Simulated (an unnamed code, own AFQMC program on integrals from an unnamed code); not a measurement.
**GaP− (quartet): quantum Monte Carlo beside coupled cluster, aug-cc-pVDZ**

How near does AFQMC come to the top of the ladder for GaP− (quartet)?

Computed with the unnamed code, Gaussian basis, and an in-house AFQMC program on its integrals; all values are calculated. Level: aug-cc-pVDZ, frozen cores.

The runs, in order: PBE (unrestricted); r2SCAN (unrestricted); PBE0 (unrestricted); B3LYP (unrestricted); wB97M-V (unrestricted); B2PLYP (unrestricted); CCSD(T) on UHF; CCSDT(Q) on UHF; CCSD(T) on UHF; MP2 on UHF; Phaseless AFQMC, CISD trial on UHF; Phaseless AFQMC, single-determinant trial on UHF; Free-projection AFQMC, CISD trial on UHF.

1 further run of the same task is left out (it didn't finish).

### 1 The geometry

The geometry is a PBE0/def2-TZVPD stationary point (not a proven minimum). No spin-orbit coupling is included. The filled d shell of Ga may be among the frozen orbitals whatever the setting's name suggests; the logs give the count.

2 atoms, charge -1, spin multiplicity 4.

Atoms are counted from 1 here; the program's logs count them from 0.

Bond lengths: P1–Ga2 2.354 Å.

### 2 PBE (unrestricted)

The input, in.yaml:

```yaml
crystal:
  periodic: [false, false, false]
  atoms:
    - {symbol: P, position_ang: [0.000000, 0.000000, 0.000000]}
    - {symbol: Ga, position_ang: [0.000000, 0.000000, 2.354100]}
basis:
  gaussian: {orbitals: aug-cc-pVDZ}
total_charge: -1
magnetization: {spin_polarized: true, initial_magnetization: 3}
hamiltonian: {xc: {name: PBE}}
output: {orbitals: {seedname: orbitals}}
```

On the command line:

```sh
$ dft run in.yaml --threads 1 --pin off --events-out ev --progress --plain --max-ram 1843MiB
```

The program printed:

```text
Functional definition: PBE
  name "PBE"
  cite "Perdew, Burke & Ernzerhof, Phys. Rev. Lett. 77, 3865 (1996) doi:10.1103/PhysRevLett.77.3865"
  parent pbe
  parameter kappa = 0.804
  parameter beta = 0.06672455060314922
  exchange = pbe_x(kappa = kappa, mu = beta*pi^2/3)
  correlation = pbe_c(beta = beta)
744 factors; their error is unknown
mean field evaluation 1: about -61650.1448 eV, gradient 1.4e1 eV
mean field evaluation 2: about -61643.3808 eV, gradient 2.8e1 eV
mean field evaluation 4: about -61652.0427 eV, gradient 4.5e0 eV
mean field evaluation 8: about -61652.2613 eV, gradient 7.1e-2 eV
mean field evaluation 16: about -61652.2614 eV, gradient 4.7e-5 eV
mean field evaluation 32: about -61651.9912 eV, gradient 1.5e0 eV
mean field evaluation 64: about -61652.0286 eV, gradient 5.0e-1 eV
mean field evaluation 96: about -61651.2371 eV, gradient 3.6e0 eV
mean field evaluation 128: about -61652.0237 eV, gradient 1.7e-1 eV
mean field -61652.26140741 eV, -2265.6788173184 hartree, gradient 5.7e-6 eV, S^2 3.755722; 14 other end points of the search recorded, 0 dependent functions left out
reference -61652.26144766 eV, -2265.6788187978 hartree; 25, 22 occupied and 38, 41 virtual orbitals, 744 factors
Total energy: -61652.26144766 eV, -2265.6788187978 hartree
```

Wall time 18 s (1 thread of Arm Neoverse V2, shared host).

From the report: ⟨S²⟩ of the determinant 3.756 (pure quartet: 3.75).

### 3 r2SCAN (unrestricted)

Edit in.yaml of step 2 so:

```diff
@@ -9,3 +9,2 @@
 magnetization: {spin_polarized: true, initial_magnetization: 3}
-hamiltonian: {xc: {name: PBE}}
-output: {orbitals: {seedname: orbitals}}
+hamiltonian: {xc: {name: r2SCAN}}
```

The command is unchanged.

The program printed (excerpt; [...] marks lines left out):

```text
Functional definition: r2SCAN
  name "r2SCAN"
  cite "Furness, Kaplan, Ning, Perdew & Sun, J. Phys. Chem. Lett. 11, 8208 (2020) doi:10.1021/acs.jpclett.0c02405"
  cite "Furness, Kaplan, Ning, Perdew & Sun, J. Phys. Chem. Lett. 11, 9248 (2020) doi:10.1021/acs.jpclett.0c03077"
  parent r2scan
[...]
744 factors; their error is unknown
[...]
mean field -61663.30225006 eV, -2266.0845608023 hartree, gradient 1.0e-5 eV, S^2 3.768848; 14 other end points of the search recorded, 0 dependent functions left out
reference -61663.30233551 eV, -2266.0845639424 hartree; 25, 22 occupied and 38, 41 virtual orbitals, 744 factors
Total energy: -61663.30233551 eV, -2266.0845639424 hartree
```

Run time: 59 s. Hardware: 1 thread of Arm Neoverse V2, shared host.

From the report: ⟨S²⟩ of the determinant 3.769 (pure quartet: 3.75).

### 4 PBE0 (unrestricted)

Edit in.yaml of step 3 so:

```diff
@@ -9,2 +9,3 @@
 magnetization: {spin_polarized: true, initial_magnetization: 3}
-hamiltonian: {xc: {name: r2SCAN}}
+hamiltonian: {xc: {name: PBE0}}
+output: {orbitals: {seedname: orbitals}}
```

Launched as before.

The program printed (excerpt; [...] marks lines left out):

```text
Functional definition: PBE0
  name "PBE0"
  cite "Adamo & Barone, J. Chem. Phys. 110, 6158 (1999) doi:10.1063/1.478522"
  cite "Perdew, Burke & Ernzerhof, Phys. Rev. Lett. 77, 3865 (1996) doi:10.1103/PhysRevLett.77.3865"
  parent pbe
[...]
690 factors; integrals over basis functions are off by at most 6.2e-4 eV
[...]
mean field -61654.00165956 eV, -2265.7427704055 hartree, gradient 7.7e-6 eV, S^2 3.760389; 13 other end points of the search recorded, 0 dependent functions left out
reference -61654.00169219 eV, -2265.7427716048 hartree; 25, 22 occupied and 38, 41 virtual orbitals, 690 factors
Total energy: -61654.00169219 eV, -2265.7427716048 hartree
```

Wall time 18 s (1 thread of Arm Neoverse V2, shared host).

From the report: ⟨S²⟩ of the determinant 3.760 (pure quartet: 3.75).

### 5 B3LYP (unrestricted)

Edit in.yaml of step 4 so:

```diff
@@ -9,3 +9,2 @@
 magnetization: {spin_polarized: true, initial_magnetization: 3}
-hamiltonian: {xc: {name: PBE0}}
-output: {orbitals: {seedname: orbitals}}
+hamiltonian: {xc: {name: B3LYP}}
```

Launched as before.

The program printed (excerpt; [...] marks lines left out):

```text
Functional definition: B3LYP
  name "B3LYP"
  cite "Stephens, Devlin, Chabalowski & Frisch, J. Phys. Chem. 98, 11623 (1994) doi:10.1021/j100096a001"
  cite "Becke, Phys. Rev. A 38, 3098 (1988) doi:10.1103/PhysRevA.38.3098"
  cite "Lee, Yang & Parr, Phys. Rev. B 37, 785 (1988) doi:10.1103/PhysRevB.37.785"
  cite "Vosko, Wilk & Nusair, Can. J. Phys. 58, 1200 (1980) doi:10.1139/p80-159"
[...]
690 factors; integrals over basis functions are off by at most 6.2e-4 eV
[...]
mean field -61666.26891281 eV, -2266.1935836475 hartree, gradient 5.3e-6 eV, S^2 3.758886; 18 other end points of the search recorded, 0 dependent functions left out
reference -61666.26908688 eV, -2266.1935900445 hartree; 25, 22 occupied and 38, 41 virtual orbitals, 690 factors
Total energy: -61666.26908688 eV, -2266.1935900445 hartree
```

Run time: 29 s. Hardware: 1 thread of Arm Neoverse V2, shared host.

From the report: ⟨S²⟩ of the determinant 3.759 (pure quartet: 3.75).

### 6 wB97M-V (unrestricted)

Edit in.yaml of step 5 so:

```diff
@@ -9,2 +9,3 @@
 magnetization: {spin_polarized: true, initial_magnetization: 3}
-hamiltonian: {xc: {name: B3LYP}}
+hamiltonian: {xc: {name: wB97M-V}}
+output: {orbitals: {seedname: orbitals}}
```

Launched as before.

The program printed (excerpt; [...] marks lines left out):

```text
Functional definition: wB97M-V
  name "wB97M-V"
  cite "Mardirossian & Head-Gordon, J. Chem. Phys. 144, 214110 (2016) doi:10.1063/1.4952647"
  cite "Becke, J. Chem. Phys. 107, 8554 (1997) doi:10.1063/1.475007"
  cite "Vydrov & Van Voorhis, J. Chem. Phys. 133, 244103 (2010) doi:10.1063/1.3521275"
  # Of w^i u^j: cxij and so on, Table III.
[...]
  gx(w, u) = 1 - cx + cx01*u + cx10*w
  gss(w, u) = css00 + css04*u^4 + css10*w + css20*w^2 + css43*w^4*u^3
  gos(w, u) = cos00 + cos10*w + (cos20 + cos21*u)*w^2 + (cos60 + cos61*u)*w^6
[...]
      + integral(e_c_pw_mod_opposite_spin*gos(b97_w_opposite, b97_u_opposite)) + vv10(b, c)
690 factors; integrals over basis functions are off by at most 6.2e-4 eV
255 factors; integrals over basis functions are off by at most 2.5e-5 eV
[...]
mean field -61660.90138937 eV, -2265.9963307993 hartree, gradient 7.9e-6 eV, S^2 3.763603; 6 other end points of the search recorded, 0 dependent functions left out
reference -61660.90141163 eV, -2265.9963316173 hartree; 25, 22 occupied and 38, 41 virtual orbitals, 690 factors
Total energy: -61660.90141163 eV, -2265.9963316173 hartree
```

Run time: 59 s. Hardware: 1 thread of Arm Neoverse V2, shared host; peak memory 0.29 GiB.

From the report: ⟨S²⟩ of the determinant 3.764 (pure quartet: 3.75).

### 7 B2PLYP (unrestricted)

Edit in.yaml of step 6 so:

```diff
@@ -9,3 +9,3 @@
 magnetization: {spin_polarized: true, initial_magnetization: 3}
-hamiltonian: {xc: {name: wB97M-V}}
-output: {orbitals: {seedname: orbitals}}
+hamiltonian: {xc: {name: B2PLYP}}
+correlation: {electrons: outside_noble_gas}
```

The command is unchanged.

The program printed (excerpt; [...] marks lines left out):

```text
Functional definition: B2PLYP
  name "B2PLYP"
  cite "Grimme, J. Chem. Phys. 124, 034108 (2006) doi:10.1063/1.2148954"
  cite "Becke, Phys. Rev. A 38, 3098 (1988) doi:10.1103/PhysRevA.38.3098"
  cite "Lee, Yang & Parr, Phys. Rev. B 37, 785 (1988) doi:10.1103/PhysRevB.37.785"
[...]
690 factors; integrals over basis functions are off by at most 6.2e-4 eV
[...]
mean field -61648.09706590 eV, -2265.5257805908 hartree, gradient 2.2e-6 eV, S^2 3.769198; 10 other end points of the search recorded, 0 dependent functions left out
19 core orbitals not correlated: weight in the atoms' cores, before any rotation towards them, 0.997 or more for the frozen orbitals, at most 0.003 for the correlated occupied ones
reference -61648.09717445 eV, -2265.5257845799 hartree; 6, 3 occupied and 38, 41 virtual orbitals, 690 factors
second order -5.03594495 eV of doubles, -0.00000000 eV of singles
Total energy: -61649.45687959 eV, -2265.5757528220 hartree
```

Run time: 18 s. Hardware: 1 thread of Arm Neoverse V2, shared host.

From the report: ⟨S²⟩ of the determinant 3.769 (pure quartet: 3.75).

### 8 CCSD(T) on UHF

Edit in.yaml of step 7 so:

```diff
@@ -9,3 +9,2 @@
 magnetization: {spin_polarized: true, initial_magnetization: 3}
-hamiltonian: {xc: {name: B2PLYP}}
-correlation: {electrons: outside_noble_gas}
+correlation: {method: ccsd_t, electrons: outside_noble_gas, hamiltonian_folder: ham}
```

Launched as before.

The program printed (excerpt; [...] marks lines left out):

```text
Functional definition: HF
  name "HF"
  cite "Fock, Z. Phys. 61, 126 (1930) doi:10.1007/BF01340294"
  parent pbe
[...]
690 factors; integrals over basis functions are off by at most 6.2e-4 eV
[...]
mean field -61604.51700059 eV, -2263.9242427302 hartree, gradient 9.4e-6 eV, S^2 3.839660; 44 other end points of the search recorded, 0 dependent functions left out
determinant -61604.51700059 eV, -2263.9242427302 hartree, with singles and doubles -61608.84005567 eV, -2264.0831120742 hartree
determinant -61604.51501851 eV, -2263.9241698902 hartree, with singles and doubles -61608.83988577 eV, -2264.0831058305 hartree
determinant -61604.38910078 eV, -2263.9195424991 hartree, with singles and doubles -61608.95742052 eV, -2264.0874251529 hartree
determinant -61604.11963557 eV, -2263.9096398352 hartree, with singles and doubles -61608.70294484 eV, -2264.0780733442 hartree
[...]
determinant -61604.51700059 eV, -2263.9242427302 hartree, with singles and doubles -61608.83768634 eV, -2264.0830250029 hartree
determinant -61604.51501851 eV, -2263.9241698902 hartree, with singles and doubles -61608.83987610 eV, -2264.0831054750 hartree
determinant -61604.38910078 eV, -2263.9195424991 hartree, with singles and doubles -61608.95916441 eV, -2264.0874892398 hartree
determinant -61604.11963557 eV, -2263.9096398352 hartree, with singles and doubles -61608.70378858 eV, -2264.0781043510 hartree
19 core orbitals not correlated: weight in the atoms' cores, before any rotation towards them, 0.998 or more for the frozen orbitals, at most 0.002 for the correlated occupied ones
reference -61604.38910066 eV, -2263.9195424946 hartree; 6, 3 occupied and 38, 41 virtual orbitals, 690 factors
second order -3.80889359 eV of doubles, -0.00000000 eV of singles
cycle   1  -4.57006456 eV  change   -9.3e-7 eV  update   1.1e-5
perturbative correction -0.23813348 eV, -0.0087512441 hartree
Total energy: -61609.19729870 eV, -2264.0962405135 hartree
```

It took 78 s on 1 thread of Arm Neoverse V2, shared host.

From the report: ⟨S²⟩ of the determinant 3.796 (pure quartet: 3.75); correlation -4.8082 eV; T1 0.030; largest double amplitude 0.05.

This run also writes the integrals to the folder ham.

### 9 CCSDT(Q) on UHF

Edit in.yaml of step 8 so:

```diff
@@ -9,2 +9,2 @@
 magnetization: {spin_polarized: true, initial_magnetization: 3}
-correlation: {method: ccsd_t, electrons: outside_noble_gas, hamiltonian_folder: ham}
+correlation: {method: ccsdt_q, electrons: outside_noble_gas}
```

Same command.

The program printed (excerpt; [...] marks lines left out):

```text
Functional definition: HF
  name "HF"
  cite "Fock, Z. Phys. 61, 126 (1930) doi:10.1007/BF01340294"
  parent pbe
[...]
1126 factors; integrals over basis functions are off by at most 1.7e-7 eV
[...]
mean field -61604.51707031 eV, -2263.9242452923 hartree, gradient 6.7e-6 eV, S^2 3.839658; 39 other end points of the search recorded, 0 dependent functions left out
determinant -61604.51707031 eV, -2263.9242452923 hartree, with singles and doubles -61608.84012961 eV, -2264.0831147915 hartree
determinant -61604.51508843 eV, -2263.9241724599 hartree, with singles and doubles -61608.83996028 eV, -2264.0831085686 hartree
determinant -61604.38916567 eV, -2263.9195448836 hartree, with singles and doubles -61608.95748902 eV, -2264.0874276704 hartree
determinant -61604.11970110 eV, -2263.9096422435 hartree, with singles and doubles -61608.70301428 eV, -2264.0780758960 hartree
[...]
determinant -61604.51508843 eV, -2263.9241724599 hartree, with singles and doubles -61608.83995050 eV, -2264.0831082093 hartree
determinant -61604.38916567 eV, -2263.9195448836 hartree, with singles and doubles -61608.95923044 eV, -2264.0874916664 hartree
determinant -61604.11970110 eV, -2263.9096422435 hartree, with singles and doubles -61608.70385808 eV, -2264.0781069050 hartree
19 core orbitals not correlated: weight in the atoms' cores, before any rotation towards them, 0.998 or more for the frozen orbitals, at most 0.002 for the correlated occupied ones
reference -61604.38916567 eV, -2263.9195448836 hartree; 6, 3 occupied and 38, 41 virtual orbitals, 1126 factors
second order -3.80890002 eV of doubles, -0.00000000 eV of singles
cycle   1  -4.30735959 eV  change   -5.0e-1 eV  update   9.8e-2
[...]
cycle  44  -4.91808250 eV  change   -1.9e-7 eV  update   1.7e-7
perturbative correction -0.06987103 eV, -0.0025677131 hartree
Total energy: -61609.37711920 eV, -2264.1028487950 hartree
```

Run time: 2.3 min. Hardware: 1 thread of Arm Neoverse V2, shared host; peak memory 0.45 GiB.

From the report: ⟨S²⟩ of the determinant 3.796 (pure quartet: 3.75); correlation -4.9880 eV; T1 0.038; largest double amplitude 0.33.

(Part 1 of 2 ends here.)
